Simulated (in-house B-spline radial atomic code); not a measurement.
# Md⁶⁺: excited configurations

How much energy does it take to promote electrons of Md⁶⁺ to other shells? Each configuration is solved by itself and compared with the reference.

Method: Dirac-Hartree-Fock, average of configuration, Fermi nucleus, basis-set limit. Code: in-house B-spline radial atomic code version 1.

## Step 1: The system

| Item | Value |
| --- | --- |
| element | mendelevium (Z = 101) |
| charge | +6 |
| electrons | 95 |
| configuration | [Rn] 5f9 |
| Hamiltonian | Dirac-Coulomb |
| nucleus | Fermi, rms radius 5.892 fm |

Outer shells as boxes (Hund's rule):

[Rn] 5f9
```
[Rn] core
5f [↑↓][↑↓][↑ ][↑ ][↑ ][↑ ][↑ ]
```

The boxes draw the filling by Hund's rule, which heavy ions in jj coupling don't follow; these runs average over all states of the configuration.

Settings of the run:

```ini
Z = 101
electrons = 95.0
configuration = [Rn] 5f9
hamiltonian = dirac
method = hf
spin_polarised = False
nucleus = fermi
rms_radius = 5.892056891708521
mass_number = 258
atomic_mass = 258.098433634
speed_of_light = 137.035999084
```

From the earlier run of the reference: total energy -35784.960884 hartree. Levels, eight at most:

```tsv
orbital	occupation	energy (eV)	<r> (bohr)
5p3/2	4	-392.81	0.6522
5d3/2	4	-262.39	0.7096
5d5/2	6	-246.22	0.7355
6s1/2	2	-155.81	1.184
6p1/2	2	-124.63	1.272
6p3/2	4	-102.75	1.460
5f5/2	3.85714	-101.54	0.9277
5f7/2	5.14286	-98.924	0.9472
```

## Step 2: [Xe] 4f13 5d10 5f9 6s2 6p6 8p1

Changes to the settings of step 1:

```diff
@@ -2,3 +2,3 @@
 electrons = 95.0
-configuration = [Rn] 5f9
+configuration = [Xe] 4f13 5d10 5f9 6s2 6p6 8p1
 hamiltonian = dirac
```

The program writes no log. Results of the run, from its result record (rounded, main fields):

```text
{
  "status": "converged",
  "scf [iteration, energy, orbital gradient]": [
    [1, -35720.2898248, 2.51],
    [2, -35748.7444142, 0.776],
    [3, -35759.180477, 0.232],
    [4, -35759.9313828, 0.0824],
    [5, -35759.9998716, 0.0236],
    [6, -35760.0092399, 0.00751],
    [7, -35760.0106289, 0.000514],
    [8, -35760.0106313, 0.000175],
    [9, -35760.0106317, 4.96e-06],
    [10, -35760.0106317, 3.38e-07]
  ],
  "energy [hartree]": {"total": -35760.0106317, "kinetic": 46338.1748067, "nuclear": -94289.8679683, "coulomb": 12736.3500197, "exact_exchange": -544.667489832},
  "breit [hartree]": {"gaunt": 59.42555, "retardation": -6.186109, "frequency_dependence": -1.583241},
  "qed [hartree]": {"self_energy": 51.57582, "uehling": -15.02557, "wichmann_kroll": 0.8806118},
  "recoil [hartree]": 0.04094184,
  "total_with_corrections [hartree]": -35670.8826202,
  "orbitals [hartree, bohr; first row names the columns]": [
    ["name", "occ", "eps", "<r>"],
    ["1s1/2", 2.0, -5395.0869, 0.011811],
    ["2s1/2", 2.0, -1057.0622, 0.048643],
    ["2p1/2", 2.0, -1022.1166, 0.038834],
    ["2p3/2", 4.0, -795.62887, 0.050335],
    ["3s1/2", 2.0, -281.87339, 0.12724],
    ["3p1/2", 2.0, -265.84418, 0.1189],
    ["3p3/2", 4.0, -211.9168, 0.13935],
    ["3d3/2", 4.0, -187.23682, 0.11967],
    ["3d5/2", 6.0, -177.03154, 0.12553],
    ["4s1/2", 2.0, -80.87849, 0.27373],
    ["4p1/2", 2.0, -73.380934, 0.27062],
    ["4p3/2", 4.0, -58.404315, 0.30808],
    ["4d3/2", 4.0, -46.640854, 0.30145],
    ["4d5/2", 6.0, -43.97511, 0.31224],
    ["5s1/2", 2.0, -22.45147, 0.55475],
    ["5p1/2", 2.0, -19.23054, 0.57018],
    ["5p3/2", 4.0, -15.259522, 0.64526],
    ["4f5/2", 5.5714, -28.614551, 0.29373],
    ["4f7/2", 7.4286, -27.876059, 0.29879],
    ["5d3/2", 4.0, -10.41498, 0.69857],
    ["5d5/2", 6.0, -9.7985747, 0.72352],
    ["5f5/2", 3.8571, -4.3648006, 0.88897],
    ["5f7/2", 5.1429, -4.2587948, 0.90631],
    ["6s1/2", 2.0, -6.2279543, 1.1587],
    ["6p1/2", 2.0, -5.0445861, 1.2387],
    ["6p3/2", 4.0, -4.1834931, 1.4149],
    ["8p1/2", 0.33333, -1.17304, 4.4338],
    ["8p3/2", 0.66667, -1.0907483, 4.7743]
  ],
  "sum_r [bohr^k]": {"-1": 933.8859, "1": 47.1093, "2": 60.43009},
  "energy_minus_base [hartree]": 24.9502522,
  "energy_minus_base_with_corrections [hartree]": 24.961836
}
```

Wall time 1.9 s (1 thread, shared host).

energy_minus_base is the energy less that of the reference run.

## Step 3: Configuration [Xe] 4f13 5d10 5f9 6s2 6p6 9p1

Changes to the settings of step 2:

```diff
@@ -2,3 +2,3 @@
 electrons = 95.0
-configuration = [Xe] 4f13 5d10 5f9 6s2 6p6 8p1
+configuration = [Xe] 4f13 5d10 5f9 6s2 6p6 9p1
 hamiltonian = dirac
```

From the record:

```text
{
  "status": "converged",
  "scf [iteration, energy, orbital gradient]": [
    [1, -35719.8157165, 2.51],
    [2, -35748.5552033, 0.769],
    [3, -35758.816937, 0.233],
    [4, -35759.5655439, 0.0832],
    [5, -35759.6356835, 0.024],
    [6, -35759.6450091, 0.00757],
    [7, -35759.6464013, 0.000512],
    [8, -35759.6464044, 0.000175],
    [9, -35759.6464048, 5.37e-06],
    [10, -35759.6464048, 4.43e-07]
  ],
  "energy [hartree]": {"total": -35759.6464048, "kinetic": 46337.7667581, "nuclear": -94282.026377, "coulomb": 12729.2685475, "exact_exchange": -544.655333411},
  "breit [hartree]": {"gaunt": 59.42513, "retardation": -6.186047, "frequency_dependence": -1.583221},
  "qed [hartree]": {"self_energy": 51.57577, "uehling": -15.02556, "wichmann_kroll": 0.8806114},
  "recoil [hartree]": 0.04094137,
  "total_with_corrections [hartree]": -35670.5187802,
  "orbitals [hartree, bohr; first row names the columns]": [
    ["name", "occ", "eps", "<r>"],
    ["1s1/2", 2.0, -5395.1643, 0.011811],
    ["2s1/2", 2.0, -1057.1389, 0.048643],
    ["2p1/2", 2.0, -1022.1934, 0.038834],
    ["2p3/2", 4.0, -795.70547, 0.050335],
    ["3s1/2", 2.0, -281.94944, 0.12724],
    ["3p1/2", 2.0, -265.92023, 0.1189],
    ["3p3/2", 4.0, -211.9928, 0.13935],
    ["3d3/2", 4.0, -187.31294, 0.11967],
    ["3d5/2", 6.0, -177.10763, 0.12553],
    ["4s1/2", 2.0, -80.954173, 0.27373],
    ["4p1/2", 2.0, -73.456588, 0.27062],
    ["4p3/2", 4.0, -58.479911, 0.30808],
    ["4d3/2", 4.0, -46.716538, 0.30145],
    ["4d5/2", 6.0, -44.050779, 0.31224],
    ["5s1/2", 2.0, -22.526446, 0.55475],
    ["5p1/2", 2.0, -19.305465, 0.57018],
    ["5p3/2", 4.0, -15.334306, 0.64525],
    ["4f5/2", 5.5714, -28.690269, 0.29372],
    ["4f7/2", 7.4286, -27.951775, 0.29879],
    ["5d3/2", 4.0, -10.489736, 0.69853],
    ["5d5/2", 6.0, -9.873291, 0.72347],
    ["5f5/2", 3.8571, -4.4389665, 0.88867],
    ["5f7/2", 5.1429, -4.3329155, 0.90599],
    ["6s1/2", 2.0, -6.3003296, 1.1585],
    ["6p1/2", 2.0, -5.1165007, 1.2383],
    ["6p3/2", 4.0, -4.2544908, 1.4141],
    ["9p1/2", 0.33333, -0.7839312, 6.6363],
    ["9p3/2", 0.66667, -0.73881144, 7.0473]
  ],
  "sum_r [bohr^k]": {"-1": 933.8083, "1": 49.35108, "2": 89.3962},
  "energy_minus_base [hartree]": 25.3144791,
  "energy_minus_base_with_corrections [hartree]": 25.325676
}
```

Run time: 2.1 s. Hardware: 1 thread, shared host.

## Step 4: Run with [Xe] 4f14 5d9 5f9 6s2 6p6 10d1

Changes to the settings of step 3:

```diff
@@ -2,3 +2,3 @@
 electrons = 95.0
-configuration = [Xe] 4f13 5d10 5f9 6s2 6p6 9p1
+configuration = [Xe] 4f14 5d9 5f9 6s2 6p6 10d1
 hamiltonian = dirac
```

From the record:

```text
{
  "status": "converged",
  "scf [iteration, energy, orbital gradient]": [
    [1, -35738.8220799, 2.51],
    [2, -35767.1078819, 0.693],
    [3, -35775.5399364, 0.226],
    [4, -35776.2144816, 0.0813],
    [5, -35776.2863479, 0.0211],
    [6, -35776.2950007, 0.00714],
    [7, -35776.2960765, 0.000432],
    [8, -35776.296083, 0.000184],
    [9, -35776.2960836, 5.81e-06],
    [10, -35776.2960836, 6.87e-07]
  ],
  "energy [hartree]": {"total": -35776.2960836, "kinetic": 46350.3253259, "nuclear": -94359.3950964, "coulomb": 12779.5860489, "exact_exchange": -546.812362074},
  "breit [hartree]": {"gaunt": 59.41104, "retardation": -6.182028, "frequency_dependence": -1.582107},
  "qed [hartree]": {"self_energy": 51.56747, "uehling": -15.02407, "wichmann_kroll": 0.8805233},
  "recoil [hartree]": 0.04093603,
  "total_with_corrections [hartree]": -35687.1843205,
  "orbitals [hartree, bohr; first row names the columns]": [
    ["name", "occ", "eps", "<r>"],
    ["1s1/2", 2.0, -5394.3744, 0.011811],
    ["2s1/2", 2.0, -1056.2611, 0.04864],
    ["2p1/2", 2.0, -1021.3384, 0.038831],
    ["2p3/2", 4.0, -794.82099, 0.050331],
    ["3s1/2", 2.0, -280.95833, 0.12725],
    ["3p1/2", 2.0, -264.93784, 0.1189],
    ["3p3/2", 4.0, -211.01473, 0.13938],
    ["3d3/2", 4.0, -186.34331, 0.1197],
    ["3d5/2", 6.0, -176.13534, 0.12556],
    ["4s1/2", 2.0, -80.227417, 0.27434],
    ["4p1/2", 2.0, -72.732631, 0.27131],
    ["4p3/2", 4.0, -57.857069, 0.30908],
    ["4d3/2", 4.0, -46.096528, 0.30303],
    ["4d5/2", 6.0, -43.456208, 0.31398],
    ["5s1/2", 2.0, -22.313246, 0.5578],
    ["5p1/2", 2.0, -19.091973, 0.57372],
    ["5p3/2", 4.0, -15.186743, 0.64961],
    ["4f5/2", 6.0, -27.977809, 0.29626],
    ["4f7/2", 8.0, -27.249499, 0.30145],
    ["5d3/2", 3.6, -10.415758, 0.70453],
    ["5d5/2", 5.4, -9.8153415, 0.72956],
    ["5f5/2", 3.8571, -4.4162613, 0.90282],
    ["5f7/2", 5.1429, -4.3143093, 0.92019],
    ["6s1/2", 2.0, -6.334995, 1.1635],
    ["6p1/2", 2.0, -5.1563803, 1.2438],
    ["6p3/2", 4.0, -4.2999488, 1.4191],
    ["10d3/2", 0.4, -0.46098522, 11.042],
    ["10d5/2", 0.6, -0.45587009, 11.17]
  ],
  "sum_r [bohr^k]": {"-1": 934.5743, "1": 53.45673, "2": 174.3044},
  "energy_minus_base [hartree]": 8.66480032,
  "energy_minus_base_with_corrections [hartree]": 8.66013569
}
```

It took 2.2 s on 1 thread, shared host.

## Step 5: [Rn] 5f8 9f1

Changes to the settings of step 4:

```diff
@@ -2,3 +2,3 @@
 electrons = 95.0
-configuration = [Xe] 4f14 5d9 5f9 6s2 6p6 10d1
+configuration = [Rn] 5f8 9f1
 hamiltonian = dirac
```

From the record:

```text
{
  "status": "converged",
  "scf [iteration, energy, orbital gradient]": [
    [1, -35749.4333914, 2.51],
    [2, -35774.7365121, 0.607],
    [3, -35781.2502373, 0.203],
    [4, -35781.7880942, 0.074],
    [5, -35781.8491026, 0.0215],
    [6, -35781.8557207, 0.00538],
    [7, -35781.8563923, 0.000387],
    [8, -35781.856398, 0.00014],
    [9, -35781.8563983, 5.93e-06],
    [10, -35781.8563983, 8.66e-07]
  ],
  "energy [hartree]": {"total": -35781.8563983, "kinetic": 46356.0963397, "nuclear": -94383.3547832, "coulomb": 12793.3538084, "exact_exchange": -547.951763203},
  "breit [hartree]": {"gaunt": 59.42565, "retardation": -6.184355, "frequency_dependence": -1.582098},
  "qed [hartree]": {"self_energy": 51.56664, "uehling": -15.02366, "wichmann_kroll": 0.8804997},
  "recoil [hartree]": 0.04092907,
  "total_with_corrections [hartree]": -35692.7328024,
  "orbitals [hartree, bohr; first row names the columns]": [
    ["name", "occ", "eps", "<r>"],
    ["1s1/2", 2.0, -5394.1315, 0.011811],
    ["2s1/2", 2.0, -1056.0341, 0.048641],
    ["2p1/2", 2.0, -1021.1059, 0.038832],
    ["2p3/2", 4.0, -794.59655, 0.050333],
    ["3s1/2", 2.0, -280.78253, 0.12725],
    ["3p1/2", 2.0, -264.75792, 0.11891],
    ["3p3/2", 4.0, -210.84132, 0.13938],
    ["3d3/2", 4.0, -186.16328, 0.1197],
    ["3d5/2", 6.0, -175.9578, 0.12557],
    ["4s1/2", 2.0, -80.071509, 0.27435],
    ["4p1/2", 2.0, -72.577787, 0.27132],
    ["4p3/2", 4.0, -57.70287, 0.30912],
    ["4d3/2", 4.0, -45.947069, 0.30277],
    ["4d5/2", 6.0, -43.307322, 0.31369],
    ["5s1/2", 2.0, -22.216928, 0.55854],
    ["5p1/2", 2.0, -19.01131, 0.57461],
    ["5p3/2", 4.0, -15.121848, 0.65066],
    ["4f5/2", 6.0, -27.820218, 0.29639],
    ["4f7/2", 8.0, -27.092192, 0.30159],
    ["5d3/2", 4.0, -10.304968, 0.70645],
    ["5d5/2", 6.0, -9.7064122, 0.73178],
    ["6s1/2", 2.0, -6.2947525, 1.1667],
    ["6p1/2", 2.0, -5.1202577, 1.2479],
    ["6p3/2", 4.0, -4.271288, 1.4238],
    ["5f5/2", 3.4286, -4.3676629, 0.90744],
    ["5f7/2", 4.5714, -4.2682281, 0.92499],
    ["9f5/2", 0.42857, -0.47452771, 10.259],
    ["9f7/2", 0.57143, -0.47304299, 10.296]
  ],
  "sum_r [bohr^k]": {"-1": 934.8115, "1": 52.52394, "2": 154.9993},
  "energy_minus_base [hartree]": 3.10448562,
  "energy_minus_base_with_corrections [hartree]": 3.11165386
}
```

Wall time 2 s (1 thread, shared host).

## Step 6: [Rn] 5f8 6f1

Changes to the settings of step 5:

```diff
@@ -2,3 +2,3 @@
 electrons = 95.0
-configuration = [Rn] 5f8 9f1
+configuration = [Rn] 5f8 6f1
 hamiltonian = dirac
```

From the record:

```text
{
  "status": "converged",
  "scf [iteration, energy, orbital gradient]": [
    [1, -35751.1629952, 2.51],
    [2, -35774.5078133, 0.616],
    [3, -35782.1089328, 0.197],
    [4, -35782.7392987, 0.0662],
    [5, -35782.8048717, 0.0213],
    [6, -35782.8126545, 0.00546],
    [7, -35782.8134082, 0.000496],
    [8, -35782.8134143, 8.64e-05],
    [9, -35782.8134144, 4.76e-06],
    [10, -35782.8134144, 5.71e-07]
  ],
  "energy [hartree]": {"total": -35782.8134144, "kinetic": 46356.9745285, "nuclear": -94409.1678383, "coulomb": 12817.366534, "exact_exchange": -547.98663861},
  "breit [hartree]": {"gaunt": 59.42516, "retardation": -6.184288, "frequency_dependence": -1.582062},
  "qed [hartree]": {"self_energy": 51.56644, "uehling": -15.02362, "wichmann_kroll": 0.8804974},
  "recoil [hartree]": 0.04093084,
  "total_with_corrections [hartree]": -35693.6903605,
  "orbitals [hartree, bohr; first row names the columns]": [
    ["name", "occ", "eps", "<r>"],
    ["1s1/2", 2.0, -5393.8753, 0.011811],
    ["2s1/2", 2.0, -1055.7765, 0.048641],
    ["2p1/2", 2.0, -1020.8485, 0.038832],
    ["2p3/2", 4.0, -794.33881, 0.050333],
    ["3s1/2", 2.0, -280.52375, 0.12725],
    ["3p1/2", 2.0, -264.49923, 0.11891],
    ["3p3/2", 4.0, -210.58262, 0.13938],
    ["3d3/2", 4.0, -185.90471, 0.1197],
    ["3d5/2", 6.0, -175.6992, 0.12557],
    ["4s1/2", 2.0, -79.81372, 0.27435],
    ["4p1/2", 2.0, -72.32004, 0.27132],
    ["4p3/2", 4.0, -57.445414, 0.30912],
    ["4d3/2", 4.0, -45.68969, 0.30277],
    ["4d5/2", 6.0, -43.050014, 0.3137],
    ["5s1/2", 2.0, -21.961687, 0.55858],
    ["5p1/2", 2.0, -18.756518, 0.57467],
    ["5p3/2", 4.0, -14.868003, 0.65075],
    ["4f5/2", 6.0, -27.562895, 0.2964],
    ["4f7/2", 8.0, -26.834915, 0.30159],
    ["5d3/2", 4.0, -10.052278, 0.70658],
    ["5d5/2", 6.0, -9.4540254, 0.73193],
    ["6s1/2", 2.0, -6.0466687, 1.168],
    ["6p1/2", 2.0, -4.8744017, 1.25],
    ["6p3/2", 4.0, -4.0293212, 1.4282],
    ["5f5/2", 3.4286, -4.1179071, 0.90775],
    ["5f7/2", 4.5714, -4.0187226, 0.92534],
    ["6f5/2", 0.42857, -1.434803, 2.8682],
    ["6f7/2", 0.57143, -1.42883, 2.8871]
  ],
  "sum_r [bohr^k]": {"-1": 935.0671, "1": 45.15178, "2": 45.53856},
  "energy_minus_base [hartree]": 2.14746951,
  "energy_minus_base_with_corrections [hartree]": 2.15409575
}
```

It took 1.8 s on 1 thread, shared host.

## Step 7: Configuration [Xe] 4f13 5d10 5f9 6s2 6p6 10f1

Changes to the settings of step 6:

```diff
@@ -2,3 +2,3 @@
 electrons = 95.0
-configuration = [Rn] 5f8 6f1
+configuration = [Xe] 4f13 5d10 5f9 6s2 6p6 10f1
 hamiltonian = dirac
```

From the record:

```text
{
  "status": "converged",
  "scf [iteration, energy, orbital gradient]": [
    [1, -35719.4434709, 2.51],
    [2, -35748.6790083, 0.748],
    [3, -35758.4385359, 0.235],
    [4, -35759.1741685, 0.0851],
    [5, -35759.2483065, 0.0252],
    [6, -35759.2572643, 0.0072],
    [7, -35759.2584769, 0.000435],
    [8, -35759.2584828, 0.000165],
    [9, -35759.2584833, 6.89e-06],
    [10, -35759.2584833, 1e-06]
  ],
  "energy [hartree]": {"total": -35759.2584833, "kinetic": 46337.3143545, "nuclear": -94273.7444884, "coulomb": 12721.818935, "exact_exchange": -544.647284428},
  "breit [hartree]": {"gaunt": 59.42455, "retardation": -6.185961, "frequency_dependence": -1.583191},
  "qed [hartree]": {"self_energy": 51.57568, "uehling": -15.02555, "wichmann_kroll": 0.8806105},
  "recoil [hartree]": 0.04094087,
  "total_with_corrections [hartree]": -35670.1314107,
  "orbitals [hartree, bohr; first row names the columns]": [
    ["name", "occ", "eps", "<r>"],
    ["1s1/2", 2.0, -5395.2459, 0.011811],
    ["2s1/2", 2.0, -1057.2193, 0.048642],
    ["2p1/2", 2.0, -1022.2741, 0.038834],
    ["2p3/2", 4.0, -795.78586, 0.050335],
    ["3s1/2", 2.0, -282.02902, 0.12724],
    ["3p1/2", 2.0, -265.99983, 0.1189],
    ["3p3/2", 4.0, -212.07233, 0.13935],
    ["3d3/2", 4.0, -187.39262, 0.11967],
    ["3d5/2", 6.0, -177.18729, 0.12553],
    ["4s1/2", 2.0, -81.033474, 0.27373],
    ["4p1/2", 2.0, -73.535865, 0.27062],
    ["4p3/2", 4.0, -58.559162, 0.30808],
    ["4d3/2", 4.0, -46.795908, 0.30145],
    ["4d5/2", 6.0, -44.13014, 0.31223],
    ["5s1/2", 2.0, -22.605315, 0.55475],
    ["5p1/2", 2.0, -19.384344, 0.57018],
    ["5p3/2", 4.0, -15.413137, 0.64525],
    ["4f5/2", 5.5714, -28.769684, 0.29372],
    ["4f7/2", 7.4286, -28.031192, 0.29879],
    ["5d3/2", 4.0, -10.568689, 0.6985],
    ["5d5/2", 6.0, -9.9522269, 0.72344],
    ["5f5/2", 3.8571, -4.5176151, 0.88844],
    ["5f7/2", 5.1429, -4.4115378, 0.90572],
    ["6s1/2", 2.0, -6.3773788, 1.1584],
    ["6p1/2", 2.0, -5.193366, 1.2382],
    ["6p3/2", 4.0, -4.3308434, 1.4138],
    ["10f5/2", 0.42857, -0.36648496, 13.515],
    ["10f7/2", 0.57143, -0.36546397, 13.557]
  ],
  "sum_r [bohr^k]": {"-1": 933.7263, "1": 55.97499, "2": 241.961},
  "energy_minus_base [hartree]": 25.7024006,
  "energy_minus_base_with_corrections [hartree]": 25.7130456
}
```

It took 2.2 s on 1 thread, shared host.

## Step 8: Energies above the reference

| net move | configuration | energy above the reference (eV) | with Breit, QED, recoil (eV) | largest <r> (bohr) |
| --- | --- | --- | --- | --- |
| 5f → 6f | [Rn] 5f8 6f1 | 58.436 | 58.616 | 2.89 |
| 5f → 9f | [Rn] 5f8 9f1 | 84.477 | 84.672 | 10.3 |
| 5d → 10d | [Xe] 4f14 5d9 5f9 6s2 6p6 10d1 | 235.78 | 235.65 | 11.2 |
| 4f → 8p | [Xe] 4f13 5d10 5f9 6s2 6p6 8p1 | 678.93 | 679.25 | 4.77 |
| 4f → 9p | [Xe] 4f13 5d10 5f9 6s2 6p6 9p1 | 688.84 | 689.15 | 7.05 |
| 4f → 10f | [Xe] 4f13 5d10 5f9 6s2 6p6 10f1 | 699.40 | 699.69 | 13.6 |

Quantum defects of the promoted electron, δ = n − ζ/√(−2ε) with ζ = 7 and ε its orbital energy in hartree:

| promotion | δ |
| --- | --- |
| 5f → 9f | 1.808 |
| 5d → 10d | 2.685 |
| 4f → 8p | 3.319 |
| 4f → 9p | 3.299 |
| 4f → 10f | 1.817 |

What this shows: The lowest of them is 5f → 6f at 58.436 eV and the highest 4f → 10f at 699.40 eV. 4 of them lie more than 2 % above the ionisation threshold that Koopmans' theorem gives (98.924 eV), where such states can decay by emitting an electron. Two partly filled shells share a symmetry and can mix in the average, which may lower the energy, for: 5f → 6f; 5f → 9f; 5d → 10d; 4f → 8p; 4f → 9p; 4f → 10f. These are averages over configurations, without correlation, not spectroscopic levels.
